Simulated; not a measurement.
# Al3Ni2: element swaps in one structure

What happens to the structure of Al3Ni2 under Ni → Cu; Ni → Pt? Each swap replaces an element on all its sites; cell and atoms are relaxed again.

Program: an electronic-structure code. Level of theory: DFT r2SCAN, scalar-relativistic, plane waves, PAW. These are calculated values, not measurements.

1 further run of the same task is left out (set aside as unsound or not needed).

### Step 1. The system as given

Symmetry: P-3m1, No. 164, trigonal system. The conventional cell has a = 4.007 Å, b = 4.007 Å, c = 4.862 Å, α = 90.00°, β = 90.00°, γ = 120.00°. Around Al (site symmetry -3m) lie 6 Ni at 2.42 Å. Al (site symmetry 3m) is surrounded by 5 Ni at 2.42 to 2.52 Å and 3 Al at 2.73 Å. Around Ni (site symmetry 3m) lie 8 Al at 2.42 to 2.52 Å and 3 Ni at 2.72 Å.

Coordinates:

```xyz
5
Lattice="4.0067 0.0000 0.0000 -2.0034 3.4699 0.0000 0.0000 0.0000 4.8615" Properties=species:S:1:pos:R:3 pbc="T T T"
Al    0.0000    0.0000    0.0000
Al    0.0000    2.3133    3.1524
Al    2.0034    1.1566    1.7091
Ni    0.0000    2.3133    0.7108
Ni    2.0034    1.1566    4.1507
```

It goes back to an entry of the Materials Project, which need not be the stable form.

This cell was relaxed beforehand with the same method: volume 13.52 Å³/atom, gap on the mesh none (metal).

### Step 2. The substitution Ni → Cu

The start of Al3Cu2: fractional positions of relaxed Al3Ni2, cell scaled by 1.017, a guess from tabulated radii.

### Step 3. Probe: one point at the start (Al3Cu2)

Input file input.yaml:

```yaml
crystal:
  lattice:
    - [4.0762532917, 0.0, 0.0]
    - [-2.0381266458, 3.5301389029, 0.0]
    - [0.0, 0.0, 4.945893101]
  atoms:
    - { symbol: Al, position: [0.0, 0.0, 0.0] }
    - { symbol: Al, position: [0.3333333333, 0.6666666667, 0.6484376367] }
    - { symbol: Al, position: [0.6666666667, 0.3333333333, 0.3515623633] }
    - { symbol: Cu, position: [0.3333333333, 0.6666666667, 0.1462123368] }
    - { symbol: Cu, position: [0.6666666667, 0.3333333333, 0.8537876632] }
basis:
  ecutwfc: 500
kpoints:
  mp_grid: { grid: [6, 6, 4] }
hamiltonian:
  xc: r2scan
scf:
  occupations: { method: gaussian, width: 0.1 }
output:
  forces: true
  stress: true
  eigenvalues: true
```

The run is started by

```
$ dft run input.yaml --threads 1 --pin off --max-ram 2560MiB --backend cpu --events-out ev --progress --plain --runs-dir out
```

Standard output (excerpt; [...] marks lines left out):

```text
[...]
SCF converged after 8 iterations
Free energy (F): -14884.607376 eV
[...]
E sigma→0 (E₀):  -14884.602056 eV
Entropy (-TS):   -0.010640 eV (-2.128 meV/atom)
Fermi energy:    11.640105 eV
[...]
--- Forces (eV/Å), atoms counted from 1 ---
  atom   1  Al     0.00000000     0.00000000    -0.00000000
  atom   2  Al    -0.00000000     0.00000000    -0.21290535
  atom   3  Al     0.00000000    -0.00000000     0.21290535
  atom   4  Cu     0.00000000     0.00000000     0.56445064
  atom   5  Cu    -0.00000000    -0.00000000    -0.56445064
[...]
--- Stress (GPa, compression-positive) ---
        2.298277       0.000000      -0.000000
        0.000000       2.298277       0.000000
       -0.000000       0.000000       3.477386
  P = ⅓ Tr σ = 2.6913 GPa (26.913 kbar)
--- Band table (eV; the first three rows and the last of 24) ---
[...]
```

It took 11 s on 1 thread of Intel Xeon Platinum 8259CL at 2.50GHz (Skylake/Cascade Lake), shared host; peak memory 0.57 GiB.

Read-out: pressure 2.7 GPa, largest force 0.56 eV/Å, gap on this mesh none (metal). The gap decides the next run's mesh: 12×12×8 points.

### Step 4. The relaxation (Al3Cu2)

input.yaml, as its differences from that of step 3:

```diff
@@ -14,3 +14,3 @@
 kpoints:
-  mp_grid: { grid: [6, 6, 4] }
+  mp_grid: { grid: [12, 12, 8] }
 hamiltonian:
@@ -23 +23,6 @@
   eigenvalues: true
+relax:
+  adjacent_minimum: "off"
+  f_tol: 0.01
+  max_steps: 60
+  cell: { stress_tol: 0.1 }
```

The run is started by

```
$ dft run input.yaml --threads 1 --pin off --max-ram 2560MiB --backend cpu --events-out ev --progress --plain --runs-dir out
```

Standard output:

```text
Warning: RAYON_NUM_THREADS=1 ignored (pool sized by the plan → 1); use --threads N
Engine: dft, x86_64-unknown-linux-gnu
Pseudopotentials: kind: paw
Pseudopotential: Al, paw, valence charge 3, recommended cutoff 500 eV (meta_gga), Al.paw
Pseudopotential: Cu, paw, valence charge 19, recommended cutoff 500 eV (meta_gga), Cu.paw
Functional definition: r2SCAN
  parameter k0 = 0.174
  parameter k1 = 0.065
  parameter a1 = 4.9479
  exchange = r2scan_x(k0 = k0, k1 = k1, a1 = a1)
  correlation = r2scan_c
Crystal: 5 atoms, lattice volume = 71.170 Å³
Basis set: ecut = 500 eV, 1825 PW (Γ), exchange–correlation on 120×120×160 points (64 copies of the dense FFT grid, shifted against one another)
Bands: 29, of which v1, the nominal top of the filled ones, is band 24 counted from 1 (23 counted from 0)
Symmetry: 12 space group operations
Space group: P-3m1 (ITA 164), of the structure as read, at distance tolerance 4.1e-5 Å
k-points: 131 of 1152
Non-local potential: Al, projectors of the file, l = 0: 2, l = 1: 2, l = 2: 1
Non-local potential: Cu, projectors of the file, l = 0: 3, l = 1: 2, l = 2: 3, l = 3: 1
PAW form: soft (Blöchl's): semilocal exchange-correlation on the pseudo side does not see the compensation charge
PAW frozen core: Al, regenerated for the run's functional (the file was generated under x = pbe(κ = 0.804, μ = 0.2195149727645171), c = pbe(β = 0.06672455060314922))
PAW frozen core: Cu, regenerated for the run's functional (the file was generated under x = pbe(κ = 0.804, μ = 0.2195149727645171), c = pbe(β = 0.06672455060314922))
PAW one-centre angular grid: Al, 302 points (default); XC on 160 Gauss nodes
PAW one-centre angular grid: Cu, 590 points (default); XC on 160 Gauss nodes
Initial density: superposition of atomic densities (neutral atoms: chi_scale 0, normalization atom), corrected by the library's trained network
Initial wavefunctions: pseudopotential atomic-orbital guess
Functional: x = r2scan, c = r2scan; τ floored in thin density (d = 2e-4 eV/Å³)
SCF iter   1: F=—  HF=-14884.630625 eV  |F-HF|=—  |Δ(HF+E_count)|=         —  Δρ=2.32e-2  dr2=2.55e-1  dr2_τ=1.92e-2  ethr=1.77e-3  ⟨swp⟩=6.3  Hψ=17242  notcnv=0
preconditioner: auto → Kerker (q_TF=auto, 2.546 Å⁻¹)  [metal: Δε(μ)=0.009 eV  Ē_g=8.356 eV  σ=0.100 eV  W_gap=0.05  n_scr=22 (ndim 8)  ℏωp=24.5 eV  f_vac=0.000  D(μ)=1.19/eV (n_scr^D=2)]
SCF iter   2: F=—  HF=-14884.663752 eV  |F-HF|=—  |Δ(HF+E_count)|=   3.31e-2  Δρ=1.53e-2  dr2=8.45e-2  dr2_τ=1.48e-3  ethr=5.42e-4  ⟨swp⟩=2.0  Hψ=7198  notcnv=0  defer=144
SCF iter   3: F=—  HF=-14884.632250 eV  |F-HF|=—  |Δ(HF+E_count)|=   3.15e-2  Δρ=4.61e-3  dr2=1.58e-2  dr2_τ=5.46e-5  ethr=1.80e-4  ⟨swp⟩=2.1  Hψ=6110  notcnv=0  defer=144
SCF iter   4: F=—  HF=-14884.628364 eV  |F-HF|=—  |Δ(HF+E_count)|=   3.89e-3  Δρ=1.06e-3  dr2=7.49e-4  dr2_τ=1.02e-5  ethr=3.36e-5  ⟨swp⟩=1.2  Hψ=4939  notcnv=0  defer=144
SCF iter   5: F=—  HF=-14884.628473 eV  |F-HF|=—  |Δ(HF+E_count)|=   1.08e-4  Δρ=5.68e-4  dr2=2.30e-4  dr2_τ=1.37e-6  ethr=1.59e-6  ⟨swp⟩=2.0  Hψ=5252  notcnv=0  defer=144
SCF iter   6: F=—  HF=-14884.628415 eV  |F-HF|=—  |Δ(HF+E_count)|=   5.73e-5  Δρ=1.99e-4  dr2=2.66e-5  dr2_τ=1.40e-7  ethr=4.89e-7  ⟨swp⟩=2.3  Hψ=5683  notcnv=0  defer=144
SCF iter   7: F=—  HF=-14884.628417 eV  |F-HF|=—  |Δ(HF+E_count)|=   1.45e-6  Δρ=6.76e-5  dr2=2.13e-6  dr2_τ=7.41e-9  ethr=5.66e-8  ⟨swp⟩=2.1  Hψ=5519  notcnv=0  defer=144
SCF iter   8: F=—  HF=-14884.628417 eV  |F-HF|=—  |Δ(HF+E_count)|=   4.29e-8  Δρ=9.99e-6  dr2=1.18e-7  dr2_τ=5.62e-10  ethr=4.53e-9  ⟨swp⟩=2.4  Hψ=5592  notcnv=0  defer=144
SCF iter   9: F=-14884.628417 eV  HF=-14884.628417 eV  |F-HF|=2.73e-9  |Δ(HF+E_count)|=   1.50e-9  Δρ=2.96e-6  dr2=1.15e-8  dr2_τ=4.98e-11  ethr=2.13e-10  ⟨swp⟩=8.2  Hψ=15450  notcnv=0
SCF 1 converged in 9 iterations: F = -14884.628417 eV  dr2 = 1.15e-8
relax step   1: F+E_penalty+E_count = -14884.62841680 eV  Δ(F+E_penalty+E_count) = +0.000e0 eV  max|allowed force component| = 5.603e-1 eV/Å  Δτ_max = 0.0000 Å  P = +2.718 GPa  Ω = 71.170 Å³  (9 SCF iters, dr2 threshold 1.00e-7 eV, accepted)
Crystal: 5 atoms, lattice volume = 72.096 Å³
Basis set: ecut = 500 eV, 1861 PW (Γ), exchange–correlation on 120×120×160 points (64 copies of the dense FFT grid, shifted against one another)
Initial density: handed on by an earlier stage of this run
Initial wavefunctions: those handed on with the density
iter 1 solved again at ethr=2.74e-5 eV; its pass at ethr=3.10e-3 eV (dr2=1.29e-2 eV) is discarded
SCF iter   1: F=—  HF=-14884.603659 eV  |F-HF|=—  |Δ(HF+E_count)|=         —  Δρ=5.56e-3  dr2=1.27e-2  dr2_τ=7.29e-2  ethr=2.74e-5  ⟨swp⟩=1.2  Hψ=19049  notcnv=0
preconditioner: auto → Kerker (q_TF=auto, 2.541 Å⁻¹)  [metal: Δε(μ)=0.004 eV  Ē_g=8.133 eV  σ=0.100 eV  W_gap=0.02  n_scr=22 (ndim 8)  ℏωp=24.3 eV  f_vac=0.000  D(μ)=1.19/eV (n_scr^D=2)]
SCF iter   2: F=—  HF=-14884.660747 eV  |F-HF|=—  |Δ(HF+E_count)|=   5.71e-2  Δρ=4.10e-3  dr2=6.29e-3  dr2_τ=1.31e-4  ethr=2.71e-5  ⟨swp⟩=2.0  Hψ=7588  notcnv=0
SCF iter   3: F=—  HF=-14884.659127 eV  |F-HF|=—  |Δ(HF+E_count)|=   1.62e-3  Δρ=1.63e-3  dr2=1.45e-3  dr2_τ=1.98e-5  ethr=1.34e-5  ⟨swp⟩=2.0  Hψ=5473  notcnv=0
SCF iter   4: F=—  HF=-14884.658907 eV  |F-HF|=—  |Δ(HF+E_count)|=   2.20e-4  Δρ=5.93e-4  dr2=1.93e-4  dr2_τ=1.05e-5  ethr=3.09e-6  ⟨swp⟩=3.0  Hψ=7672  notcnv=0
SCF iter   5: F=—  HF=-14884.658931 eV  |F-HF|=—  |Δ(HF+E_count)|=   2.36e-5  Δρ=3.50e-4  dr2=9.00e-5  dr2_τ=3.00e-7  ethr=4.10e-7  ⟨swp⟩=2.0  Hψ=6859  notcnv=0
SCF iter   6: F=—  HF=-14884.658918 eV  |F-HF|=—  |Δ(HF+E_count)|=   1.25e-5  Δρ=3.77e-5  dr2=4.02e-6  dr2_τ=2.27e-8  ethr=1.91e-7  ⟨swp⟩=2.5  Hψ=5101  notcnv=0
SCF iter   7: F=—  HF=-14884.658918 eV  |F-HF|=—  |Δ(HF+E_count)|=   1.34e-7  Δρ=4.51e-5  dr2=1.50e-6  dr2_τ=1.04e-8  ethr=8.54e-9  ⟨swp⟩=2.5  Hψ=5456  notcnv=0
SCF iter   8: F=-14884.658918 eV  HF=-14884.658918 eV  |F-HF|=1.09e-7  |Δ(HF+E_count)|=   2.75e-7  Δρ=1.75e-5  dr2=2.53e-7  dr2_τ=1.06e-9  ethr=1.06e-9  ⟨swp⟩=3.0  Hψ=14487  notcnv=0
SCF 2 converged in 8 iterations: F = -14884.658918 eV  dr2 = 2.53e-7
relax step   2: F+E_penalty+E_count = -14884.65891787 eV  Δ(F+E_penalty+E_count) = -3.050e-2 eV  max|allowed force component| = 3.481e-1 eV/Å  Δτ_max = 0.0223 Å  P = +1.000 GPa  Ω = 72.096 Å³  energy of the carried Pulay correction = -1.814e-4 eV  (8 SCF iters, dr2 threshold 5.00e-7 eV, accepted)
Crystal: 5 atoms, lattice volume = 72.606 Å³
iter 1 solved again at ethr=2.25e-5 eV; its pass at ethr=3.10e-3 eV (dr2=1.06e-2 eV) is discarded
SCF iter   1: F=—  HF=-14884.516432 eV  |F-HF|=—  |Δ(HF+E_count)|=         —  Δρ=5.97e-3  dr2=1.03e-2  dr2_τ=2.22e-1  ethr=2.25e-5  ⟨swp⟩=1.0  Hψ=19458  notcnv=0
preconditioner: auto → Kerker (q_TF=auto, 2.538 Å⁻¹)  [metal: Δε(μ)=0.012 eV  Ē_g=8.059 eV  σ=0.100 eV  W_gap=0.07  n_scr=22 (ndim 8)  ℏωp=24.3 eV  f_vac=0.000  D(μ)=1.20/eV (n_scr^D=2)]
SCF iter   2: F=—  HF=-14884.676178 eV  |F-HF|=—  |Δ(HF+E_count)|=   1.60e-1  Δρ=3.31e-3  dr2=5.10e-3  dr2_τ=1.82e-4  ethr=2.19e-5  ⟨swp⟩=2.0  Hψ=7595  notcnv=0
SCF iter   3: F=—  HF=-14884.675474 eV  |F-HF|=—  |Δ(HF+E_count)|=   7.05e-4  Δρ=2.43e-3  dr2=2.82e-3  dr2_τ=1.53e-5  ethr=1.09e-5  ⟨swp⟩=2.1  Hψ=5774  notcnv=0
SCF iter   4: F=—  HF=-14884.675235 eV  |F-HF|=—  |Δ(HF+E_count)|=   2.38e-4  Δρ=1.49e-3  dr2=1.07e-3  dr2_τ=2.63e-5  ethr=6.00e-6  ⟨swp⟩=2.0  Hψ=6584  notcnv=0
SCF iter   5: F=—  HF=-14884.675101 eV  |F-HF|=—  |Δ(HF+E_count)|=   1.35e-4  Δρ=4.87e-4  dr2=1.58e-4  dr2_τ=1.18e-6  ethr=2.28e-6  ⟨swp⟩=2.8  Hψ=5643  notcnv=0
SCF iter   6: F=—  HF=-14884.675081 eV  |F-HF|=—  |Δ(HF+E_count)|=   1.92e-5  Δρ=6.94e-5  dr2=7.68e-6  dr2_τ=2.88e-8  ethr=3.37e-7  ⟨swp⟩=2.4  Hψ=5521  notcnv=0
SCF iter   7: F=—  HF=-14884.675080 eV  |F-HF|=—  |Δ(HF+E_count)|=   1.29e-6  Δρ=4.21e-5  dr2=1.29e-6  dr2_τ=6.56e-9  ethr=1.63e-8  ⟨swp⟩=2.0  Hψ=5275  notcnv=0
SCF iter   8: F=-14884.675080 eV  HF=-14884.675080 eV  |F-HF|=7.85e-8  |Δ(HF+E_count)|=   2.19e-7  Δρ=1.43e-5  dr2=1.73e-7  dr2_τ=4.77e-10  ethr=1.06e-9  ⟨swp⟩=5.2  Hψ=15954  notcnv=0
SCF 3 converged in 8 iterations: F = -14884.675080 eV  dr2 = 1.73e-7
relax step   3: F+E_penalty+E_count = -14884.67507972 eV  Δ(F+E_penalty+E_count) = -1.616e-2 eV  max|allowed force component| = 2.040e-2 eV/Å  Δτ_max = 0.0399 Å  P = +0.132 GPa  Ω = 72.606 Å³  energy of the carried Pulay correction = -2.802e-4 eV  (8 SCF iters, dr2 threshold 5.00e-7 eV, accepted)
Crystal: 5 atoms, lattice volume = 72.699 Å³
iter 1 solved again at ethr=4.33e-7 eV; its pass at ethr=3.10e-3 eV (dr2=2.03e-4 eV) is discarded
SCF iter   1: F=—  HF=-14884.673000 eV  |F-HF|=—  |Δ(HF+E_count)|=         —  Δρ=7.83e-4  dr2=2.04e-4  dr2_τ=2.89e-3  ethr=4.33e-7  ⟨swp⟩=2.1  Hψ=17847  notcnv=0
preconditioner: auto → Kerker (q_TF=auto, 2.537 Å⁻¹)  [metal: Δε(μ)=0.004 eV  Ē_g=8.047 eV  σ=0.100 eV  W_gap=0.02  n_scr=22 (ndim 8)  ℏωp=24.2 eV  f_vac=0.001  D(μ)=1.20/eV (n_scr^D=2)]
SCF iter   2: F=—  HF=-14884.675341 eV  |F-HF|=—  |Δ(HF+E_count)|=   2.34e-3  Δρ=4.83e-4  dr2=1.21e-4  dr2_τ=2.27e-6  ethr=4.33e-7  ⟨swp⟩=2.0  Hψ=6872  notcnv=0
SCF iter   3: F=—  HF=-14884.675316 eV  |F-HF|=—  |Δ(HF+E_count)|=   2.51e-5  Δρ=3.26e-4  dr2=6.49e-5  dr2_τ=3.09e-7  ethr=2.57e-7  ⟨swp⟩=2.0  Hψ=5475  notcnv=0
SCF iter   4: F=—  HF=-14884.675307 eV  |F-HF|=—  |Δ(HF+E_count)|=   8.22e-6  Δρ=1.28e-4  dr2=7.68e-6  dr2_τ=3.13e-7  ethr=1.38e-7  ⟨swp⟩=2.1  Hψ=5657  notcnv=0
SCF iter   5: F=—  HF=-14884.675307 eV  |F-HF|=—  |Δ(HF+E_count)|=   1.89e-7  Δρ=5.75e-5  dr2=1.76e-6  dr2_τ=1.27e-8  ethr=1.63e-8  ⟨swp⟩=2.2  Hψ=6899  notcnv=0
SCF iter   6: F=-14884.675307 eV  HF=-14884.675307 eV  |F-HF|=6.93e-8  |Δ(HF+E_count)|=   1.29e-7  Δρ=1.17e-5  dr2=1.17e-7  dr2_τ=7.13e-10  ethr=3.75e-10  ⟨swp⟩=3.0  Hψ=16029  notcnv=0
SCF 4 converged in 6 iterations: F = -14884.675307 eV  dr2 = 1.17e-7
relax step   4: F+E_penalty+E_count = -14884.67530701 eV  Δ(F+E_penalty+E_count) = -2.273e-4 eV  max|allowed force component| = 1.655e-3 eV/Å  Δτ_max = 0.0046 Å  P = -0.004 GPa  Ω = 72.699 Å³  energy of the carried Pulay correction = -2.981e-4 eV  (6 SCF iters, dr2 threshold 1.76e-7 eV, accepted)
Initial wavefunctions: pseudopotential atomic-orbital guess (no wavefunctions were taken with the density)
iter 1 solved again at ethr=1.03e-7 eV; its pass at ethr=3.10e-3 eV (dr2=4.83e-5 eV) is discarded
SCF iter   1: F=—  HF=-14884.675539 eV  |F-HF|=—  |Δ(HF+E_count)|=         —  Δρ=1.28e-4  dr2=3.80e-7  dr2_τ=2.09e-7  ethr=1.03e-7  ⟨swp⟩=3.0  Hψ=27069  notcnv=0
preconditioner: auto → Kerker (q_TF=auto, 2.537 Å⁻¹)  [metal: Δε(μ)=0.002 eV  Ē_g=8.045 eV  σ=0.100 eV  W_gap=0.01  n_scr=22 (ndim 8)  ℏωp=24.2 eV  f_vac=0.001  D(μ)=1.20/eV (n_scr^D=2)]
SCF iter   2: F=—  HF=-14884.675609 eV  |F-HF|=—  |Δ(HF+E_count)|=   6.96e-5  Δρ=8.48e-5  dr2=1.39e-6  dr2_τ=4.41e-7  ethr=8.09e-10  ⟨swp⟩=2.0  Hψ=6868  notcnv=0
SCF iter   3: F=—  HF=-14884.675629 eV  |F-HF|=—  |Δ(HF+E_count)|=   2.01e-5  Δρ=3.71e-5  dr2=2.70e-7  dr2_τ=8.51e-8  ethr=8.09e-10  ⟨swp⟩=2.0  Hψ=6868  notcnv=0
SCF iter   4: F=—  HF=-14884.675633 eV  |F-HF|=—  |Δ(HF+E_count)|=   4.18e-6  Δρ=4.65e-6  dr2=6.58e-9  dr2_τ=1.17e-9  ethr=5.74e-10  ⟨swp⟩=2.6  Hψ=6502  notcnv=0
SCF iter   5: F=—  HF=-14884.675633 eV  |F-HF|=—  |Δ(HF+E_count)|=   5.19e-8  Δρ=3.55e-6  dr2=6.39e-9  dr2_τ=3.77e-10  ethr=1.40e-11  ⟨swp⟩=2.0  Hψ=6870  notcnv=0
SCF iter   6: F=—  HF=-14884.675633 eV  |F-HF|=—  |Δ(HF+E_count)|=   1.97e-8  Δρ=1.17e-6  dr2=6.21e-10  dr2_τ=7.46e-12  ethr=1.36e-11  ⟨swp⟩=2.0  Hψ=5795  notcnv=0
SCF iter   7: F=-14884.675633 eV  HF=-14884.675633 eV  |F-HF|=2.00e-11  |Δ(HF+E_count)|=  3.13e-10  Δρ=2.10e-7  dr2=3.84e-11  dr2_τ=8.36e-13  ethr=1.00e-12  ⟨swp⟩=4.5  Hψ=12890  notcnv=0
SCF 5 converged in 7 iterations: F = -14884.675633 eV  dr2 = 3.84e-11
relax step   5: F+E_penalty+E_count = -14884.67563283 eV  Δ(F+E_penalty+E_count) = -3.258e-4 eV  max|allowed force component| = 1.525e-3 eV/Å  Δτ_max = 0.0000 Å  P = +0.002 GPa  Ω = 72.699 Å³  stress off target by 2.51e-2 GPa  SCF on the basis re-selected at this cell (its energy is not comparable with the rows above)  (7 SCF iters)
basis re-selected at this cell: Δ(F+E_penalty+E_count) = -3.258e-4 eV, ΔP = +0.006 GPa vs the last step (what re-selecting the basis moved, of the pressure what is left beyond the Pulay correction that the steps carried, after the strain that the cell walked since its last selection, with what the two solves' SCF thresholds leave and, on support functions, any second-order correction that the steps lacked; it is no measure of the basis error at this ecutwfc). This SCF's stress stands 2.51e-2 GPa from its target on what of the cell is left free (relax.cell.stress_tol is 1.00e-1 GPa) and its largest allowed force component is 1.53e-3 eV/Å (relax.f_tol is 1.00e-2 eV/Å): within both
SCF converged after 7 iterations
Free energy (F): -14884.675633 eV
Harris-Foulkes:  -14884.675633 eV  (|F-HF|=2.00e-11)
Internal energy: -14884.669632 eV  (E = F + TS)
E sigma→0 (E₀):  -14884.672633 eV
Entropy (-TS):   -0.006000 eV (-1.200 meV/atom)
Fermi energy:    11.271043 eV
--- Per-component energies (eV) ---
  E_band       = -985.252097
  E_kinetic    = 670.940488
  E_local      = -11644.341245  (includes V_loc(G=0)·N_el)
  E_nonlocal   = 806.530879
  E_hartree    = 5240.216739
  E_xc         = -280.835484
  E_vxc        = -348.464239  (∫ρ·V_xc dr)
  E_paw        = -4765.111754  (= ΣΔE_a)
  E_vpaw       = -973.089142  (= ΣTr[D̂ρ^β])
  E_aug_tail   = 0.000287  (compensation charges beyond the density's cutoff)
  E_vtau       = 22.737690  (kinetic-family band-sum trace: ∫τ·v_τ [+ j·A + Jᵃ·Aᵃ] dr)
  E_ewald      = -4911.287003
  E_core_change = -0.782540  (= ΣΔE_core)
  E_smearing   = -0.006000  (= −TS)
  E_closure    = -0.000000  (closes the sum)
  Σ components = -14884.675633   (vs F -14884.675633, Δ=0.00e0)
--- Forces (eV/Å), atoms counted from 1 ---
  atom   1  Al    -0.00000000     0.00000000     0.00000000
  atom   2  Al     0.00000000     0.00000000    -0.00099115
  atom   3  Al    -0.00000000    -0.00000000     0.00099115
  atom   4  Cu     0.00000000     0.00000000     0.00152524
  atom   5  Cu    -0.00000000    -0.00000000    -0.00152524
  max |Σ_I F_I| component: 9.25e-18 eV/Å
--- Stress (GPa, compression-positive) ---
       -0.009493      -0.000000       0.000000
       -0.000000      -0.009493       0.000000
        0.000000       0.000000       0.025050
  P = ⅓ Tr σ = 0.0020 GPa (0.020 kbar)
--- Band table (eV; the first three rows and the last of 131) ---
  k-point 0: bands = ["-106.9640", "-106.9627", "-62.7733", "-62.7673", "-62.7636", "-62.7636", "-62.7568", "-62.7568", "-0.6015", "4.5499", "5.1165", "5.7328", "5.7328", "6.1004", "6.1004", "6.6306", "6.6306", "7.0037", "7.0037", "7.4891", "7.5035", "11.0097", "11.0097", "12.6409", "12.6409", "14.1088", "14.6160", "16.9500", "16.9500"]
  k-point 1: bands = ["-106.9640", "-106.9627", "-62.7733", "-62.7674", "-62.7636", "-62.7636", "-62.7568", "-62.7568", "-0.5078", "3.9236", "5.3716", "5.7188", "5.7188", "6.0917", "6.0917", "6.6529", "6.6529", "6.9984", "7.0044", "7.0044", "8.5481", "11.1163", "11.1163", "12.6932", "12.6932", "14.1349", "14.6654", "16.0026", "16.0026"]
  k-point 2: bands = ["-106.9640", "-106.9627", "-62.7733", "-62.7674", "-62.7636", "-62.7636", "-62.7568", "-62.7568", "-0.2335", "2.9495", "5.5582", "5.6876", "5.6876", "6.0688", "6.0688", "6.7127", "6.7127", "6.8201", "6.9990", "6.9990", "10.0481", "11.4293", "11.4293", "12.8308", "12.8308", "14.2043", "14.7996", "14.8826", "14.8826"]
  k-point 130: bands = ["-106.9633", "-106.9633", "-62.7719", "-62.7719", "-62.7646", "-62.7588", "-62.7588", "-62.7559", "4.1479", "4.2447", "4.2447", "4.6752", "4.6752", "5.5535", "6.3355", "6.3355", "6.3427", "6.7241", "6.9897", "6.9897", "7.2913", "7.3360", "7.3360", "8.7551", "16.2782", "16.6361", "16.6361", "17.5993", "17.5993"]
--- Relaxed structure (4 steps of the walk, 4 accepted, 1 SCFs on fresh bases) ---
  F+E_penalty+E_count = -14884.67563283 eV   max|allowed force component| = 1.525e-3 eV/Å   (the final SCF, on the basis selected at the relaxed cell)
  cell:  # Å, volume = 72.6986 Å³
    - [4.101935283918853, -2.904955907810144e-11, 2.2667962129573433e-18]
    - [-2.050967641934269, 3.5523801605679854, 2.26679621295734e-18]
    - [2.7504011524407104e-18, 4.763834537145391e-18, 4.989052271034834]
  atoms:
    - { symbol: Al, position: [-3.9433012287996295e-34, -6.774132917064005e-35, 2.6284488684127423e-34] }
    - { symbol: Al, position: [0.33333333333333326, 0.6666666666666665, 0.6497994331036185] }
    - { symbol: Al, position: [0.6666666666666666, 0.33333333333333326, 0.3502005668963815] }
    - { symbol: Cu, position: [0.33333333333333326, 0.6666666666666665, 0.1597150881840577] }
    - { symbol: Cu, position: [0.6666666666666666, 0.33333333333333326, 0.8402849118159421] }
```

Wall time 3.3 min (1 thread of Intel Xeon Platinum 8259CL at 2.50GHz (Skylake/Cascade Lake), shared host); peak memory 0.76 GiB.

The steps of the relaxation:

```
step  E - E(step 1) (eV/cell)  largest force component (eV/Å)  pressure (GPa)  volume (Å³)
   1                   0.0000                          0.5603            2.72        71.17
   2                  -0.0305                          0.3481            1.00        72.10
   3                  -0.0467                          0.0204            0.13        72.61
   4                  -0.0469                          0.0017            0.00        72.70
   5                  -0.0472                          0.0015            0.00        72.70
```

Step 1 is the start. Step 5 repeats the geometry before it on a plane-wave basis chosen anew for that cell, so its energy need not be comparable with the rows above.

|  | before | after | change |
| --- | --- | --- | --- |
| a (Å) | 4.076 | 4.102 | +0.6 % |
| b (Å) | 4.076 | 4.102 | +0.6 % |
| c (Å) | 4.946 | 4.989 | +0.9 % |
| volume (Å³/atom) | 14.23 | 14.54 | +2.1 % |
| shortest distance (Å) | 2.462 | 2.445 | -0.7 % |
| space group (0.01 Å) | P-3m1 | P-3m1 | same |

Forces and stress were held to the start's 12 operations: a distortion of lower symmetry was not tested.

### Step 5. Ni → Pt: the starting cell

The start of Al3Pt2: fractional positions of relaxed Al3Ni2, cell scaled by 1.026, a guess from tabulated radii.

(Continued in part 2 of 4.)
